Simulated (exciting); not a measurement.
# Al3Ag (Pm-3m) in exciting: equation of state, part 2 of 2

exciting sodium.

## 3. Equation of state, PBEsol, 16.32 Å³/atom (volume scaled by 0.96)

The input, input.xml:

```xml
<input>
  <title>Al3Ag</title>
  <structure speciespath="./" tshift="false">
    <crystal scale="1">
      <basevect>7.608700023248 0.000000000000 0.000000000000</basevect>
      <basevect>0.000000000000 7.608700023248 0.000000000000</basevect>
      <basevect>0.000000000000 0.000000000000 7.608700023248</basevect>
    </crystal>
    <species speciesfile="Ag.xml" rmt="2.3">
      <atom coord="0.000000000000 0.000000000000 0.000000000000"/>
    </species>
    <species speciesfile="Al.xml" rmt="2">
      <atom coord="0.500000000000 0.500000000000 0.000000000000"/>
      <atom coord="0.500000000000 0.000000000000 0.500000000000"/>
      <atom coord="0.000000000000 0.500000000000 0.500000000000"/>
    </species>
  </structure>
  <groundstate do="fromscratch" ngridk="7 7 7" rgkmax="7.8" gmaxvr="14" lmaxapw="10" lmaxmat="10" lmaxvr="8" xctype="GGA_PBE_SOL" stype="Fermi Dirac" swidth="0.00183747" nempty="18" ValenceRelativity="iora*" epsengy="1e-05" epspot="1e-05" maxscl="60" outputlevel="normal"/>
</input>
```

Potentials or basis: all-electron LAPW+lo, shipped species files, valence relativity iora*.

Run with:

```sh
$ OMP_NUM_THREADS=1 exciting_smp
```

INFO.OUT:

```text
================================================================================
EXCITING SODIUM started
[... 10 lines left out ...]

 Lattice vectors (cartesian) :
      7.6087000232      0.0000000000      0.0000000000
      0.0000000000      7.6087000232      0.0000000000
      0.0000000000      0.0000000000      7.6087000232

 Reciprocal lattice vectors (cartesian) :
      0.8257895945      0.0000000000      0.0000000000
      0.0000000000      0.8257895945      0.0000000000
      0.0000000000      0.0000000000      0.8257895945

 Unit cell volume                           :     440.4852664281
 Brillouin zone volume                      :       0.5631294219

 Species :    1 (Ag)
     parameters loaded from                 :    Ag.xml
     name                                   :    silver
     nuclear charge                         :     -47.00000000
     electronic charge                      :      47.00000000
     atomic mass                            :  196631.69970000
     muffin-tin radius                      :       2.30000000
[... 54 lines left out ...]
 Total number of local-orbitals             :      34

 Exchange-correlation type                  :      22
[... 23 lines left out ...]
+ SCF iteration number :    1                                                  +
++++++++++++++++++++++++++++++++++++++++++++++++++++++++++++++++++++++++++++++++
 Total energy                               :     -6016.67443399
 _______________________________________________________________
 Fermi energy                               :         0.30692958
 Kinetic energy                             :      6304.62785047
 Coulomb energy                             :    -12120.59546373
 Exchange energy                            :      -196.09922407
 Correlation energy                         :        -4.60759666
[... 432 lines left out ...]
 RMS change in effective potential (target) :  0.846979E-09  ( 0.100000E-04)
 Absolute change in total energy   (target) :  0.478643E-06  ( 0.100000E-04)
 Charge distance                   (target) :  0.752259E-09  ( 0.100000E-04)

++++++++++++++++++++++++++++++++++++++++++++++++++++++++++++++++++++++++++++++++
| Convergency criteria checked for the last 2 iterations                       +
| Convergence targets achieved. Performing final SCF iteration                 +
++++++++++++++++++++++++++++++++++++++++++++++++++++++++++++++++++++++++++++++++
 Total energy                               :     -6041.83068231
 _______________________________________________________________
 Fermi energy                               :         0.29358302
 Kinetic energy                             :      6288.42622258
 Coulomb energy                             :    -12128.88958398
 Exchange energy                            :      -196.75075979
 Correlation energy                         :        -4.61656111

 DOS at Fermi energy (states/Ha/cell)       :        23.49495395

 Electron charges :
     core                                   :        40.00000000
     core leakage                           :         0.00406587
     valence                                :        46.00000000
     interstitial                           :         8.12212399
     charge in muffin-tin spheres :
                  atom     1    Ag          :        45.29896323
                  atom     2    Al          :        10.85963759
                  atom     3    Al          :        10.85963759
                  atom     4    Al          :        10.85963759
     total charge in muffin-tins            :        77.87787601
     total charge                           :        86.00000000

++++++++++++++++++++++++++++++++++++++++++++++++++++++++++++++++++++++++++++++++
[... 12 lines left out ...]
| EXCITING SODIUM stopped                                                      =
================================================================================
```

WARNINGS.OUT:

```text
Inversion symmetry is present. Consider using input%groundstate%solver%type = "inversionsymmetry"
```

It took 2.8 min on 1 thread of Intel Xeon Platinum 8259CL at 2.50GHz (Skylake/Cascade Lake), shared host; peak memory 0.2 GiB.

What came out:

```
Free energy                                       : -164406.5957 eV
Band gap on the k mesh                            : none (metal or under the smearing width)
All electrons inside the program's atomic spheres : Ag 45.30; Al 10.86 (radii Ag 2.3, Al 2.0 bohr)
```

Caveat: the log's total energy holds no entropy term; the free energy is that total less TS from the occupations.

## 4. Equation of state, PBEsol, 16.66 Å³/atom (volume scaled by 0.98)

input.xml: that of step 3 with these lines changed.

```diff
@@ -4,5 +4,5 @@
     <crystal scale="1">
-      <basevect>7.608700023248 0.000000000000 0.000000000000</basevect>
-      <basevect>0.000000000000 7.608700023248 0.000000000000</basevect>
-      <basevect>0.000000000000 0.000000000000 7.608700023248</basevect>
+      <basevect>7.661175474624 0.000000000000 0.000000000000</basevect>
+      <basevect>0.000000000000 7.661175474624 0.000000000000</basevect>
+      <basevect>0.000000000000 0.000000000000 7.661175474624</basevect>
     </crystal>
```

Run with:

```sh
$ OMP_NUM_THREADS=1 exciting_smp
```

Wall time 2.8 min (1 thread of Intel Xeon Platinum 8259CL at 2.50GHz (Skylake/Cascade Lake), shared host); peak memory 0.2 GiB.

The run converged. Its results:

| Quantity | Value |
| --- | --- |
| Free energy | -164406.5907 eV |
| Band gap on the k mesh | none (metal or under the smearing width) |
| All electrons inside the program's atomic spheres | Ag 45.29; Al 10.85 (radii Ag 2.3, Al 2.0 bohr) |

Caveat: the log's total energy holds no entropy term; the free energy is that total less TS from the occupations.

## 5. Equation of state, PBEsol, 17.00 Å³/atom

input.xml: that of step 4 with these lines changed.

```diff
@@ -4,5 +4,5 @@
     <crystal scale="1">
-      <basevect>7.661175474624 0.000000000000 0.000000000000</basevect>
-      <basevect>0.000000000000 7.661175474624 0.000000000000</basevect>
-      <basevect>0.000000000000 0.000000000000 7.661175474624</basevect>
+      <basevect>7.712941744100 0.000000000000 0.000000000000</basevect>
+      <basevect>0.000000000000 7.712941744100 0.000000000000</basevect>
+      <basevect>0.000000000000 0.000000000000 7.712941744100</basevect>
     </crystal>
```

Run with:

```sh
$ OMP_NUM_THREADS=1 exciting_smp
```

Run time: 3.6 min. Hardware: 1 thread of Intel Xeon Platinum 8259CL at 2.50GHz (Skylake/Cascade Lake), shared host; peak memory 0.2 GiB.

The run converged. Its results:

- Free energy: -164406.5717 eV
- Band gap on the k mesh: none (metal or under the smearing width)
- All electrons inside the program's atomic spheres: Ag 45.27; Al 10.84 (radii Ag 2.3, Al 2.0 bohr)

Caveat: the log's total energy holds no entropy term; the free energy is that total less TS from the occupations.

## 6. Equation of state, PBEsol, 17.34 Å³/atom (volume scaled by 1.02)

input.xml: that of step 5 with these lines changed.

```diff
@@ -4,5 +4,5 @@
     <crystal scale="1">
-      <basevect>7.712941744100 0.000000000000 0.000000000000</basevect>
-      <basevect>0.000000000000 7.712941744100 0.000000000000</basevect>
-      <basevect>0.000000000000 0.000000000000 7.712941744100</basevect>
+      <basevect>7.764022317191 0.000000000000 0.000000000000</basevect>
+      <basevect>0.000000000000 7.764022317191 0.000000000000</basevect>
+      <basevect>0.000000000000 0.000000000000 7.764022317191</basevect>
     </crystal>
```

Potentials or basis: all-electron LAPW+lo, shipped species files, valence relativity iora*.

Run with:

```sh
$ OMP_NUM_THREADS=1 exciting_smp
```

Run time: 3 min. Hardware: 1 thread of Intel Xeon Platinum 8259CL at 2.50GHz (Skylake/Cascade Lake), shared host; peak memory 0.21 GiB.

Results (log left out):

| Property | Result |
| --- | --- |
| Free energy | -164406.5386 eV |
| Band gap on the k mesh | none (metal or under the smearing width) |
| All electrons inside the program's atomic spheres | Ag 45.26; Al 10.83 (radii Ag 2.3, Al 2.0 bohr) |

Caveat: the log's total energy holds no entropy term; the free energy is that total less TS from the occupations.

## 7. Equation of state, PBEsol, 17.68 Å³/atom (volume scaled by 1.04)

input.xml: that of step 6 with these lines changed.

```diff
@@ -4,5 +4,5 @@
     <crystal scale="1">
-      <basevect>7.764022317191 0.000000000000 0.000000000000</basevect>
-      <basevect>0.000000000000 7.764022317191 0.000000000000</basevect>
-      <basevect>0.000000000000 0.000000000000 7.764022317191</basevect>
+      <basevect>7.814439459219 0.000000000000 0.000000000000</basevect>
+      <basevect>0.000000000000 7.814439459219 0.000000000000</basevect>
+      <basevect>0.000000000000 0.000000000000 7.814439459219</basevect>
     </crystal>
```

Run with:

```sh
$ OMP_NUM_THREADS=1 exciting_smp
```

Wall time 3 min (1 thread of Intel Xeon Platinum 8259CL at 2.50GHz (Skylake/Cascade Lake), shared host); peak memory 0.21 GiB.

It converged, with:

| Property | Result |
| --- | --- |
| Free energy | -164406.4932 eV |
| Band gap on the k mesh | none (metal or under the smearing width) |
| All electrons inside the program's atomic spheres | Ag 45.25; Al 10.82 (radii Ag 2.3, Al 2.0 bohr) |

Caveat: the log's total energy holds no entropy term; the free energy is that total less TS from the occupations.

## 8. Equation of state, PBEsol, 18.02 Å³/atom (volume scaled by 1.06)

input.xml: that of step 7 with these lines changed.

```diff
@@ -4,5 +4,5 @@
     <crystal scale="1">
-      <basevect>7.814439459219 0.000000000000 0.000000000000</basevect>
-      <basevect>0.000000000000 7.814439459219 0.000000000000</basevect>
-      <basevect>0.000000000000 0.000000000000 7.814439459219</basevect>
+      <basevect>7.864214300912 0.000000000000 0.000000000000</basevect>
+      <basevect>0.000000000000 7.864214300912 0.000000000000</basevect>
+      <basevect>0.000000000000 0.000000000000 7.864214300912</basevect>
     </crystal>
```

Run with:

```sh
$ OMP_NUM_THREADS=1 exciting_smp
```

Wall time 3.5 min (1 thread of Intel Xeon Platinum 8259CL at 2.50GHz (Skylake/Cascade Lake), shared host); peak memory 0.21 GiB.

Results (log left out):

```
Free energy                                       : -164406.4388 eV
Band gap on the k mesh                            : none (metal or under the smearing width)
All electrons inside the program's atomic spheres : Ag 45.24; Al 10.81 (radii Ag 2.3, Al 2.0 bohr)
```

Caveat: the log's total energy holds no entropy term; the free energy is that total less TS from the occupations.

## 9. Equation of state, PBEsol

Potentials or basis: all-electron LAPW+lo, shipped species files, valence relativity iora*.

No new run: the results of the series are fitted here.

What came out:

```
Equilibrium volume                      : 16.38 Å³/atom
Bulk modulus                            : 93 GPa
Pressure derivative of the bulk modulus : 4.6 (rough: it moves with the points fitted)
```

Energy against volume, from the lowest point:
```
volume (Å³/atom)  energy (meV/atom)
          15.978               2.92
          16.318               0.00
          16.658               1.24
          16.998               6.00
          17.338              14.28
          17.678              25.62
          18.018              39.23
```
